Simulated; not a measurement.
# LaCuSeO: a single point and what it writes

Aim: for LaCuSeO, a database entry, slightly rescaled, find whether it is a metal or has a gap, how the charge is shared and how far the cell is from equilibrium. The atoms and the cell stay fixed.

Method: DFT, r2SCAN, with U_eff = 4.37 eV on Cu d, collinear spin, plane waves, PAW.

## 1. The structure

The structure is tetragonal, space group P4/nmm (No. 129). Conventional cell: a = 4.084 Å, b = 4.084 Å, c = 8.833 Å, α = 90.00°, β = 90.00°, γ = 90.00°. Cu (site symmetry -4m2) has 4 Se at 2.53 Å and 4 Cu at 2.89 Å as nearest neighbours. La (site symmetry 4mm) is surrounded by 4 O at 2.39 Å. Around Se (site symmetry 4mm) lie 4 Cu at 2.53 Å. O (site symmetry -4m2) is surrounded by 4 La at 2.39 Å.

Coordinates:

```xyz
8
Lattice="4.0837 0.0000 0.0000 0.0000 4.0837 0.0000 0.0000 0.0000 8.8334" Properties=species:S:1:pos:R:3 pbc="T T T"
Cu    1.0209    3.0628    4.4167
Cu    3.0628    1.0209    4.4167
La    1.0209    1.0209    1.2349
La    3.0628    3.0628    7.5985
Se    1.0209    1.0209    5.9166
Se    3.0628    3.0628    2.9168
O     1.0209    3.0628    0.0000
O     3.0628    1.0209    0.0000
```

The run starts from a saved solution of this cell (checkpoint.read), perhaps found on another mesh. That solution has no atom with a moment over 0.3 μB. Earlier runs from 9 starts met 2 states, and this was the lowest.

## 2. The run

input.yaml

```yaml
crystal:
  lattice:
    - [4.08370401, 0.0, 0.0]
    - [0.0, 4.08370401, 0.0]
    - [0.0, 0.0, 8.83337252]
  atoms:
    - { symbol: Cu, position: [0.25, 0.75, 0.5] }
    - { symbol: Cu, position: [0.75, 0.25, 0.5] }
    - { symbol: La, position: [0.25, 0.25, 0.1398] }
    - { symbol: La, position: [0.75, 0.75, 0.8602] }
    - { symbol: Se, position: [0.25, 0.25, 0.6698] }
    - { symbol: Se, position: [0.75, 0.75, 0.3302] }
    - { symbol: O, position: [0.25, 0.75, 0.0] }
    - { symbol: O, position: [0.75, 0.25, 0.0] }
kpoints:
  mp_grid: { grid: [6, 6, 3], shift: [0, 0, 0] }
  band_path:
    path:
      - [0.0, 0.0, 0.0]
      - [0.0, 0.5, 0.0]
      - [0.5, 0.5, 0.0]
      - [0.0, 0.0, 0.0]
      - [0.0, 0.0, 0.5]
      - [0.0, 0.5, 0.5]
      - [0.5, 0.5, 0.5]
      - [0.0, 0.0, 0.5]
      - [0.0, 0.5, 0.0]
      - [0.0, 0.5, 0.5]
      - [0.5, 0.5, 0.0]
    npoints: 6
magnetization:
  spin_polarized: true
scf:
  occupations: { method: fermi_dirac }
  lower_state_search: "off"
  max_iter: 200
hamiltonian:
  pseudopotentials: { kind: paw }
  xc: r2scan
  hubbard:
    projectors: all-electron-ortho-atomic
    sites: [{ species: Cu, l: d, u_eff: 4.37 }]
basis:
  ecutwfc: 500
  fft_grid_basis: typed
output:
  forces: true
  stress: true
  eigenvalues: true
  bader: true
  populations: true
  elf: true
  write_potential: true
  volumetric_format: npy
  dos:
    e_range: [-12, 8]
    de: 0.05
    projected: { site_lists: { Cu: [Cu], La: [La], O: [O], Se: [Se] } }
checkpoint:
  read: saved_state
```

Before running it: what results should come out? Wanted: largest force; pressure; gap; Bader charges; moments.

The runs gave:

| quantity | value |
| --- | --- |
| largest force | 0.225 eV/Å on La |
| pressure | -0.9 GPa |
| gap (mesh and path) | 2.33 eV, direct |
| Bader charges | Cu +0.33, La +2.05, Se -1.03, O -1.35 e |
| moments | none |

**Reading.** It is gapped: 2.33 eV, direct at the points sampled; within 0.7 eV of the edges the states project mainly on Se p (60 %) and Cu d (26 %) below and La d (34 %), La f (28 %) and Cu s (13 %) above. At -0.9 GPa the cell is stretched and would shrink. La loses most charge (+2.05 e on average) and O gains most (-1.35 e). The atoms are not at rest: the largest force, 0.22 eV/Å, acts on La.

Against the measured gap of LaCuSeO, 2.82 eV (quoted in “Optimizing accuracy and efficacy in data-driven materials discovery for the solar production of hydrogen”, 2021, arxiv:2102.01154), the calculated 2.33 eV is off by -17.3 %. The calculation is for zero temperature, without spin-orbit coupling, at a pressure of -0.9 GPa, and reads a Kohn-Sham gap on the points sampled.

Caveats: an input typed no starting moments.

**Sources of the measured values.**

“Optimizing accuracy and efficacy in data-driven materials discovery for the solar production of hydrogen”, 2021, arxiv:2102.01154 quotes, for a bulk crystal of LaCuSeO: band gap 2.82 eV.

Run time: the run behind this (8 atoms in its input) took 64 s of wall time on one thread (processor not recorded). The program was a development build.
